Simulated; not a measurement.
**B2H2F2: single points with varied inputs**

Aim: run B2H2F2 under a spread of inputs, and see what each costs and gives.

Method: the settings change from run to run; program: unnamed code, Gaussian basis.

## 1. The geometry

The geometry comes from an earlier relaxation with PBE0-D4 in a triple-zeta def2 set; it is a stationary point.

SMILES `FBBF`, 6 atoms, charge 0, spin multiplicity 1.

Atoms are counted from 1 here; the program's logs count them from 0.

Bond lengths: F1–B2 1.326 Å, B2–B3 1.713 Å, B2–H5 1.205 Å, B3–F4 1.326 Å, B3–H6 1.205 Å. Angles: F1–B2–B3 120.4°, F1–B2–H5 115.8°, B3–B2–H5 123.7°, B2–B3–F4 120.4°, B2–B3–H6 123.7°, F4–B3–H6 115.8°.

## 2. wPBEh/def2-TZVPD

Contents of in.yaml:

```yaml
crystal:
  periodic: [false, false, false]
  atoms:
    - {symbol: F, position_ang: [-0.955023, 0.783346, -1.439964]}
    - {symbol: B, position_ang: [-0.181318, 0.745228, -0.364026]}
    - {symbol: B, position_ang: [0.185410, -0.748878, 0.388530]}
    - {symbol: F, position_ang: [1.301657, -1.397157, 0.086142]}
    - {symbol: H, position_ang: [0.196236, 1.812925, 0.048714]}
    - {symbol: H, position_ang: [-0.504962, -1.259363, 1.234504]}
basis:
  gaussian: {orbitals: def2-TZVPD}
hamiltonian: {xc: {name: wPBEh}}
output: {forces: true}
```

The run is started by

```
> dft run in.yaml --threads 2 --pin off --events-out ev --progress --plain --max-ram 4352MiB
```

What it wrote:

```text
Functional definition: wPBEh
  name "wPBEh"
  cite "Heyd, Scuseria & Ernzerhof, J. Chem. Phys. 118, 8207 (2003) doi:10.1063/1.1564060"
  cite "Krukau, Vydrov, Izmaylov & Scuseria, J. Chem. Phys. 125, 224106 (2006) doi:10.1063/1.2404663"
  cite "Heyd & Scuseria, J. Chem. Phys. 120, 7274 (2004) doi:10.1063/1.1668634"
  cite "Ernzerhof & Perdew, J. Chem. Phys. 109, 3313 (1998) doi:10.1063/1.476928"
  cite "Perdew, Burke & Ernzerhof, Phys. Rev. Lett. 77, 3865 (1996) doi:10.1103/PhysRevLett.77.3865"
  parent pbe
  parameter a = 0.25
  parameter omega = 0.11/bohr
  exchange = wpbe_x - a*pbe_x_sr(omega) + a*exact_x_sr(omega)
  correlation = pbe_c
826 factors; their error is unknown
103 factors; integrals over basis functions are off by at most 9.9e-7 eV
mean field evaluation 1: about -6815.0528 eV, gradient 3.5e1 eV
mean field evaluation 2: about -6813.7076 eV, gradient 5.0e1 eV
mean field evaluation 4: about -6816.9567 eV, gradient 8.6e-1 eV
mean field evaluation 8: about -6816.9651 eV, gradient 2.4e-1 eV
mean field evaluation 16: about -6816.9652 eV, gradient 3.3e-5 eV
mean field -6816.96518129 eV, -250.5188497074 hartree, gradient 3.3e-5 eV, S^2 0.000000; 0 other end points of the search recorded, 0 dependent functions left out
the calculation of the forces begins
reference -6816.96523952 eV, -250.5188518474 hartree; 15, 15 occupied and 157, 157 virtual orbitals, 826 factors
Total energy: -6816.96523952 eV, -250.5188518474 hartree
Atom 0 at    -0.955023     0.783346    -1.439964 Å, force    -0.034711     0.001267    -0.048933 eV/Å
Atom 1 at    -0.181318     0.745228    -0.364026 Å, force     0.038242     0.010603     0.052630 eV/Å
Atom 2 at     0.185410    -0.748878     0.388530 Å, force    -0.057140     0.023060     0.023412 eV/Å
Atom 3 at     1.301657    -1.397157     0.086142 Å, force     0.050418    -0.029245    -0.014269 eV/Å
Atom 4 at     0.196236     1.812925     0.048714 Å, force    -0.003442    -0.009817    -0.004584 eV/Å
Atom 5 at    -0.504962    -1.259363     1.234504 Å, force     0.006633     0.004133    -0.008256 eV/Å
Dipole moment:    -0.038356     0.068323     0.154338 e Å
```

It took 2.9 s on 2 threads of Arm Neoverse V2, shared host; peak memory 0.29 GiB.

Largest force 0.066 eV/Å, dipole 0.83 D.

## 3. B97/ANO-RCC-VTZP

Options: multiplicity 3, coordinates scaled by 1.25.

Contents of in.yaml:

```yaml
crystal:
  periodic: [false, false, false]
  atoms:
    - {symbol: F, position_ang: [-1.193779, 0.979182, -1.799955]}
    - {symbol: B, position_ang: [-0.226647, 0.931535, -0.455032]}
    - {symbol: B, position_ang: [0.231762, -0.936097, 0.485663]}
    - {symbol: F, position_ang: [1.627071, -1.746447, 0.107677]}
    - {symbol: H, position_ang: [0.245295, 2.266156, 0.060892]}
    - {symbol: H, position_ang: [-0.631202, -1.574204, 1.543130]}
basis:
  gaussian: {orbitals: ANO-RCC-VTZP}
magnetization: {spin_polarized: true, initial_magnetization: 2}
hamiltonian: {xc: {name: B97}}
output: {forces: true}
```

Launched as before.

What it wrote:

```text
Functional definition: B97
  name "B97"
  cite "Becke, J. Chem. Phys. 107, 8554 (1997) doi:10.1063/1.475007"
  parameter cx = 0.1943
  parameter cx0 = 0.8094
  parameter cx1 = 0.5073
  parameter cx2 = 0.7481
  parameter css0 = 0.1737
  parameter css1 = 2.3487
  parameter css2 = -2.4868
  parameter cos0 = 0.9454
  parameter cos1 = 0.7471
  parameter cos2 = -4.5961
  exchange = spin_sum(e_x_unif_s*poly(b97_u_x, cx0, cx1, cx2)) + cx*exact_x
  correlation = spin_sum(e_c_pw_same_spin*poly(b97_u_same, css0, css1, css2))
      + integral(e_c_pw_opposite_spin*poly(b97_u_opposite, cos0, cos1, cos2))
1088 factors; their error is unknown
mean field evaluation 1: about -6814.8646 eV, gradient 3.2e1 eV
mean field evaluation 2: about -6776.9675 eV, gradient 1.1e2 eV
mean field evaluation 4: about -6818.1740 eV, gradient 2.3e0 eV
mean field evaluation 8: about -6818.2068 eV, gradient 8.9e-2 eV
mean field evaluation 16: about -6818.2227 eV, gradient 1.6e-3 eV
mean field evaluation 32: about -6818.1102 eV, gradient 3.7e-6 eV
mean field -6818.22272375 eV, -250.5650635403 hartree, gradient 1.2e-5 eV, S^2 2.004553; 3 other end points of the search recorded, 0 dependent functions left out
the calculation of the forces begins
reference -6818.22277148 eV, -250.5650652946 hartree; 16, 14 occupied and 132, 134 virtual orbitals, 1088 factors
Total energy: -6818.22277148 eV, -250.5650652946 hartree
Relativity: scalar
Atom 0 at    -1.193779     0.979182    -1.799955 Å, force     2.993797    -0.422569     4.953307 eV/Å
Atom 1 at    -0.226647     0.931535    -0.455032 Å, force    -1.653085     1.612221    -2.735363 eV/Å
Atom 2 at     0.231762    -0.936097     0.485663 Å, force     2.289668    -2.746150     0.173874 eV/Å
Atom 3 at     1.627071    -1.746447     0.107677 Å, force    -4.583335     3.253972     1.442687 eV/Å
Atom 4 at     0.245295     2.266156     0.060892 Å, force    -0.711088    -3.247817    -1.150353 eV/Å
Atom 5 at    -0.631202    -1.574204     1.543130 Å, force     1.664042     1.550343    -2.684152 eV/Å
Dipole moment:    -0.126135     0.224681     0.507542 e Å
```

Wall time 34 s (2 threads of Arm Neoverse V2, shared host); peak memory 0.58 GiB.

Largest force 5.803 eV/Å, dipole 2.73 D, ⟨S²⟩ 2.005.

## 4. wB97/def2-TZVP

Set apart from the defaults: charge +1, multiplicity 2, high accuracy, the search for lower states set to full.

Contents of in.yaml:

```yaml
crystal:
  periodic: [false, false, false]
  atoms:
    - {symbol: F, position_ang: [-0.955023, 0.783346, -1.439964]}
    - {symbol: B, position_ang: [-0.181318, 0.745228, -0.364026]}
    - {symbol: B, position_ang: [0.185410, -0.748878, 0.388530]}
    - {symbol: F, position_ang: [1.301657, -1.397157, 0.086142]}
    - {symbol: H, position_ang: [0.196236, 1.812925, 0.048714]}
    - {symbol: H, position_ang: [-0.504962, -1.259363, 1.234504]}
basis:
  gaussian: {orbitals: def2-TZVP}
total_charge: 1
magnetization: {spin_polarized: true, initial_magnetization: 1}
hamiltonian: {xc: {name: wB97}}
accuracy: high
scf: {lower_state_search: full}
output: {forces: true}
```

Same command.

What it wrote:

```text
Functional definition: wB97
  name "wB97"
  cite "Chai & Head-Gordon, J. Chem. Phys. 128, 084106 (2008) doi:10.1063/1.2834918"
  cite "Becke, J. Chem. Phys. 107, 8554 (1997) doi:10.1063/1.475007"
  parameter omega = 0.4/bohr
  parameter cx1 = 1.13116
  parameter cx2 = -2.74915
  parameter cx3 = 12.0900
  parameter cx4 = -5.71642
  parameter css1 = -2.55352
  parameter css2 = 11.8926
  parameter css3 = -26.9452
  parameter css4 = 17.0927
  parameter cos1 = 3.99051
  parameter cos2 = -17.0066
  parameter cos3 = 1.07292
  parameter cos4 = 8.88211
  # The coefficients of nought are those of the uniform gas.
  exchange = spin_sum(e_x_unif_sr(omega)*poly(b97_u_x, 1, cx1, cx2, cx3, cx4)) + exact_x_lr(omega)
  correlation = spin_sum(e_c_pw_same_spin*poly(b97_u_same, 1, css1, css2, css3, css4))
      + integral(e_c_pw_opposite_spin*poly(b97_u_opposite, 1, cos1, cos2, cos3, cos4))
2330 factors; integrals over basis functions are off by at most 5.0e-9 eV
515 factors; integrals over basis functions are off by at most 3.0e-9 eV
mean field evaluation 1: about -6801.9118 eV, gradient 5.8e1 eV
mean field evaluation 2: about -6801.9076 eV, gradient 5.8e1 eV
mean field evaluation 4: about -6811.3994 eV, gradient 3.2e0 eV
mean field evaluation 8: about -6811.4702 eV, gradient 1.1e-1 eV
mean field evaluation 16: about -6811.4706 eV, gradient 1.2e-4 eV
mean field evaluation 32: about -6741.2558 eV, gradient 1.4e2 eV
mean field evaluation 64: about -6811.4346 eV, gradient 2.2e0 eV
mean field evaluation 96: about -6811.4635 eV, gradient 7.0e-1 eV
mean field -6811.47056901 eV, -250.3169264305 hartree, gradient 5.7e-8 eV, S^2 0.756100; 3 other end points of the search recorded, 0 dependent functions left out
the calculation of the forces begins
reference -6811.47056801 eV, -250.3169263939 hartree; 15, 14 occupied and 121, 122 virtual orbitals, 2330 factors
Total energy: -6811.47056801 eV, -250.3169263939 hartree
Atom 0 at    -0.955023     0.783346    -1.439964 Å, force     1.384054    -0.753122     1.947179 eV/Å
Atom 1 at    -0.181318     0.745228    -0.364026 Å, force    -2.627246     2.643584    -3.605148 eV/Å
Atom 2 at     0.185410    -0.748878     0.388530 Å, force     3.331454    -3.897970     0.771555 eV/Å
Atom 3 at     1.301657    -1.397157     0.086142 Å, force    -1.885872     1.646997     0.072040 eV/Å
Atom 4 at     0.196236     1.812925     0.048714 Å, force     0.588405    -0.213981     0.753090 eV/Å
Atom 5 at    -0.504962    -1.259363     1.234504 Å, force    -0.790794     0.574492     0.061285 eV/Å
Dipole moment:    -0.132763     0.236486     0.534211 e Å
```

Run time: 58 s. Hardware: 2 threads of Arm Neoverse V2, shared host; peak memory 0.82 GiB.

Largest force 5.185 eV/Å, ⟨S²⟩ 0.756.

## 5. wB97X/def2-SVP

This run has relativity set to scalar, the search for lower states set to full.

Changes to in.yaml since step 4:

```diff
@@ -10,8 +10,4 @@
 basis:
-  gaussian: {orbitals: def2-TZVP}
-total_charge: 1
-magnetization: {spin_polarized: true, initial_magnetization: 1}
-hamiltonian: {xc: {name: wB97}}
-accuracy: high
+  gaussian: {orbitals: def2-SVP}
+hamiltonian: {xc: {name: wB97X}, pseudopotentials: {relativity: scalar}}
 scf: {lower_state_search: full}
-output: {forces: true}
```

Same command.

What it wrote:

```text
Functional definition: wB97X
  name "wB97X"
  cite "Chai & Head-Gordon, J. Chem. Phys. 128, 084106 (2008) doi:10.1063/1.2834918"
  cite "Becke, J. Chem. Phys. 107, 8554 (1997) doi:10.1063/1.475007"
  parameter omega = 0.3/bohr
  parameter cx = 0.157706
  parameter cx1 = 0.726479
  parameter cx2 = 1.04760
  parameter cx3 = -5.70635
  parameter cx4 = 13.2794
  parameter css1 = -4.33879
  parameter css2 = 18.2308
  parameter css3 = -31.7430
  parameter css4 = 17.2901
  parameter cos1 = 2.37031
  parameter cos2 = -11.3995
  parameter cos3 = 6.58405
  parameter cos4 = -3.78132
  # The coefficients of nought are those of the uniform gas.
  exchange = spin_sum(e_x_unif_sr(omega)*poly(b97_u_x, 1 - cx, cx1, cx2, cx3, cx4)) + cx*exact_x_sr(omega)
      + exact_x_lr(omega)
  correlation = spin_sum(e_c_pw_same_spin*poly(b97_u_same, 1, css1, css2, css3, css4))
      + integral(e_c_pw_opposite_spin*poly(b97_u_opposite, 1, cos1, cos2, cos3, cos4))
720 factors; their error is unknown
176 factors; integrals over basis functions are off by at most 1.2e-5 eV
mean field evaluation 1: about -6816.6755 eV, gradient 3.3e1 eV
mean field evaluation 2: about -6816.5827 eV, gradient 3.7e1 eV
mean field evaluation 4: about -6818.5677 eV, gradient 2.2e-1 eV
mean field evaluation 8: about -6818.5608 eV, gradient 2.1e-2 eV
mean field evaluation 16: about -6816.6692 eV, gradient 3.3e1 eV
mean field -6818.56078355 eV, -250.5774870091 hartree, gradient 1.1e-5 eV, S^2 0.000000; 0 other end points of the search recorded, 0 dependent functions left out
reference -6818.56075924 eV, -250.5774861156 hartree; 15, 15 occupied and 51, 51 virtual orbitals, 720 factors
Total energy: -6818.56075924 eV, -250.5774861156 hartree
Relativity: scalar
```

Run time: 1.8 s. Hardware: 2 threads of Arm Neoverse V2, shared host.

## 6. SVWN5/def2-TZVPD

Set apart from the defaults: the search for lower states set to light.

Changes to in.yaml since step 5:

```diff
@@ -10,4 +10,5 @@
 basis:
-  gaussian: {orbitals: def2-SVP}
-hamiltonian: {xc: {name: wB97X}, pseudopotentials: {relativity: scalar}}
-scf: {lower_state_search: full}
+  gaussian: {orbitals: def2-TZVPD}
+hamiltonian: {xc: {name: SVWN5}}
+scf: {lower_state_search: light}
+output: {forces: true}
```

The command is unchanged.

What it wrote:

```text
Functional definition: SVWN5
  name "SVWN5"
  cite "Dirac, Proc. Camb. Phil. Soc. 26, 376 (1930) doi:10.1017/S0305004100016108"
  cite "Slater, Phys. Rev. 81, 385 (1951) doi:10.1103/PhysRev.81.385"
  cite "Vosko, Wilk & Nusair, Can. J. Phys. 58, 1200 (1980) doi:10.1139/p80-159"
  exchange = slater_x
  correlation = vwn5_c
826 factors; their error is unknown
mean field evaluation 1: about -6770.6673 eV, gradient 3.7e1 eV
mean field evaluation 2: about -6769.0285 eV, gradient 5.6e1 eV
mean field evaluation 4: about -6773.3038 eV, gradient 2.1e0 eV
mean field evaluation 8: about -6773.3002 eV, gradient 5.2e-2 eV
mean field evaluation 16: about -6773.3002 eV, gradient 6.6e-6 eV
mean field -6773.30024093 eV, -248.9141927466 hartree, gradient 5.2e-6 eV, S^2 0.000000; 0 other end points of the search recorded, 0 dependent functions left out
the calculation of the forces begins
reference -6773.30030078 eV, -248.9141949457 hartree; 15, 15 occupied and 157, 157 virtual orbitals, 826 factors
Total energy: -6773.30030078 eV, -248.9141949457 hartree
Atom 0 at    -0.955023     0.783346    -1.439964 Å, force     0.075627     0.004539     0.116660 eV/Å
Atom 1 at    -0.181318     0.745228    -0.364026 Å, force    -0.059877    -0.431820    -0.076003 eV/Å
Atom 2 at     0.185410    -0.748878     0.388530 Å, force     0.159576     0.254229    -0.325167 eV/Å
Atom 3 at     1.301657    -1.397157     0.086142 Å, force    -0.115096     0.065767     0.042157 eV/Å
Atom 4 at     0.196236     1.812925     0.048714 Å, force     0.055877     0.215227     0.071017 eV/Å
Atom 5 at    -0.504962    -1.259363     1.234504 Å, force    -0.116107    -0.107941     0.171336 eV/Å
Dipole moment:    -0.033404     0.059501     0.134409 e Å
```

It took 1.1 s on 2 threads of Arm Neoverse V2, shared host.

Largest force 0.443 eV/Å, dipole 0.72 D.

## 7. wB97/def2-TZVP

This run has charge -1, multiplicity 2, atoms shaken by 0.08 Å.

Contents of in.yaml:

```yaml
crystal:
  periodic: [false, false, false]
  atoms:
    - {symbol: F, position_ang: [-0.890867, 0.747903, -1.331447]}
    - {symbol: B, position_ang: [-0.149797, 0.758570, -0.317241]}
    - {symbol: B, position_ang: [0.207710, -0.706162, 0.425410]}
    - {symbol: F, position_ang: [1.352443, -1.502303, 0.037353]}
    - {symbol: H, position_ang: [0.207407, 1.784140, 0.109723]}
    - {symbol: H, position_ang: [-0.481428, -1.225949, 1.303307]}
basis:
  gaussian: {orbitals: def2-TZVP}
total_charge: -1
magnetization: {spin_polarized: true, initial_magnetization: 1}
hamiltonian: {xc: {name: wB97}}
output: {forces: true}
```

Same command.

What it wrote:

```text
Functional definition: wB97
  name "wB97"
  cite "Chai & Head-Gordon, J. Chem. Phys. 128, 084106 (2008) doi:10.1063/1.2834918"
  cite "Becke, J. Chem. Phys. 107, 8554 (1997) doi:10.1063/1.475007"
  parameter omega = 0.4/bohr
  parameter cx1 = 1.13116
  parameter cx2 = -2.74915
  parameter cx3 = 12.0900
  parameter cx4 = -5.71642
  parameter css1 = -2.55352
  parameter css2 = 11.8926
  parameter css3 = -26.9452
  parameter css4 = 17.0927
  parameter cos1 = 3.99051
  parameter cos2 = -17.0066
  parameter cos3 = 1.07292
  parameter cos4 = 8.88211
  # The coefficients of nought are those of the uniform gas.
  exchange = spin_sum(e_x_unif_sr(omega)*poly(b97_u_x, 1, cx1, cx2, cx3, cx4)) + exact_x_lr(omega)
  correlation = spin_sum(e_c_pw_same_spin*poly(b97_u_same, 1, css1, css2, css3, css4))
      + integral(e_c_pw_opposite_spin*poly(b97_u_opposite, 1, cos1, cos2, cos3, cos4))
738 factors; their error is unknown
258 factors; integrals over basis functions are off by at most 2.1e-5 eV
mean field evaluation 1: about -6820.1238 eV, gradient 1.5e1 eV
mean field evaluation 2: about -6820.9353 eV, gradient 1.3e1 eV
mean field evaluation 4: about -6821.3682 eV, gradient 6.4e-1 eV
mean field evaluation 8: about -6821.3764 eV, gradient 6.1e-2 eV
mean field evaluation 16: about -6821.3658 eV, gradient 5.1e-3 eV
mean field evaluation 32: about -6821.3658 eV, gradient 1.3e-5 eV
mean field -6821.36584159 eV, -250.6805709905 hartree, gradient 1.3e-5 eV, S^2 0.754114; 2 other end points of the search recorded, 0 dependent functions left out
the calculation of the forces begins
reference -6821.36583852 eV, -250.6805708777 hartree; 16, 15 occupied and 120, 121 virtual orbitals, 738 factors
Total energy: -6821.36583852 eV, -250.6805708777 hartree
Atom 0 at    -0.890867     0.747903    -1.331447 Å, force    -3.287287     0.987171    -4.797609 eV/Å
Atom 1 at    -0.149797     0.758570    -0.317241 Å, force     2.869934    -2.322553     4.305236 eV/Å
Atom 2 at     0.207710    -0.706162     0.425410 Å, force     0.105671    -0.446946     0.552121 eV/Å
Atom 3 at     1.352443    -1.502303     0.037353 Å, force     0.081164    -0.057874    -0.078209 eV/Å
Atom 4 at     0.207407     1.784140     0.109723 Å, force     0.131273     1.775491     0.042073 eV/Å
Atom 5 at    -0.481428    -1.225949     1.303307 Å, force     0.099244     0.064710    -0.023613 eV/Å
Dipole moment:    -0.127045     0.441156    -0.522433 e Å
```

It took 16 s on 2 threads of Arm Neoverse V2, shared host; peak memory 0.33 GiB.

Largest force 5.899 eV/Å, ⟨S²⟩ 0.754.

## 8. RPA/cc-pVDZ

This run has charge +1, multiplicity 2, the search for lower states set to off.

Contents of in.yaml:

```yaml
crystal:
  periodic: [false, false, false]
  atoms:
    - {symbol: F, position_ang: [-0.955023, 0.783346, -1.439964]}
    - {symbol: B, position_ang: [-0.181318, 0.745228, -0.364026]}
    - {symbol: B, position_ang: [0.185410, -0.748878, 0.388530]}
    - {symbol: F, position_ang: [1.301657, -1.397157, 0.086142]}
    - {symbol: H, position_ang: [0.196236, 1.812925, 0.048714]}
    - {symbol: H, position_ang: [-0.504962, -1.259363, 1.234504]}
basis:
  gaussian: {orbitals: cc-pVDZ}
total_charge: 1
magnetization: {spin_polarized: true, initial_magnetization: 1}
hamiltonian: {xc: {name: HSE06}}
correlation: {method: rpa}
scf: {lower_state_search: off}
```

The command is unchanged.

What it wrote:

```text
Functional definition: HSE06
  name "HSE06"
  cite "Heyd, Scuseria & Ernzerhof, J. Chem. Phys. 118, 8207 (2003) doi:10.1063/1.1564060"
  cite "Krukau, Vydrov, Izmaylov & Scuseria, J. Chem. Phys. 125, 224106 (2006) doi:10.1063/1.2404663"
  cite "Heyd & Scuseria, J. Chem. Phys. 120, 7274 (2004) doi:10.1063/1.1668634"
  cite "Ernzerhof & Perdew, J. Chem. Phys. 109, 3313 (1998) doi:10.1063/1.476928"
  cite "Perdew, Burke & Ernzerhof, Phys. Rev. Lett. 77, 3865 (1996) doi:10.1103/PhysRevLett.77.3865"
  parent pbe
  parameter a = 0.25
  parameter omega = 0.11/bohr
  # The whole range is PBE's own exchange, as in plane waves. The composition of these papers is wPBEh.
  exchange = pbe_x - a*pbe_x_sr(omega) + a*exact_x_sr(omega)
  correlation = pbe_c
these checks for a lower state are left out or cut short: stability, starts, cluster_reference, orbital_swaps, neighbouring_geometries, increment
604 factors; integrals over basis functions are off by at most 5.7e-4 eV
62 factors; integrals over basis functions are off by at most 4.3e-7 eV
mean field evaluation 1: about -6794.8614 eV, gradient 5.0e1 eV
mean field evaluation 2: about -6795.0044 eV, gradient 4.9e1 eV
mean field evaluation 4: about -6802.1735 eV, gradient 8.0e0 eV
mean field evaluation 8: about -6802.5609 eV, gradient 4.4e-1 eV
mean field evaluation 16: about -6802.5621 eV, gradient 3.2e-4 eV
mean field -6802.56214191 eV, -249.9895477728 hartree, gradient 3.1e-6 eV, S^2 0.755059; 0 other end points of the search recorded, 0 dependent functions left out
4 core orbitals not correlated: weight in the atoms' cores, before any rotation towards them, 1.000 or more for the frozen orbitals, at most 0.000 for the correlated occupied ones
reference -6777.56066839 eV, -249.0707605679 hartree; 11, 10 occupied and 51, 52 virtual orbitals, 604 factors
Total energy: -6798.74525395 eV, -249.8492797276 hartree
Checks for a lower state left out: stability, starts, cluster_reference, orbital_swaps, neighbouring_geometries, increment
```

Wall time 1.1 s (2 threads of Arm Neoverse V2, shared host).

⟨S²⟩ 0.755.

[end of part 1 of 2]
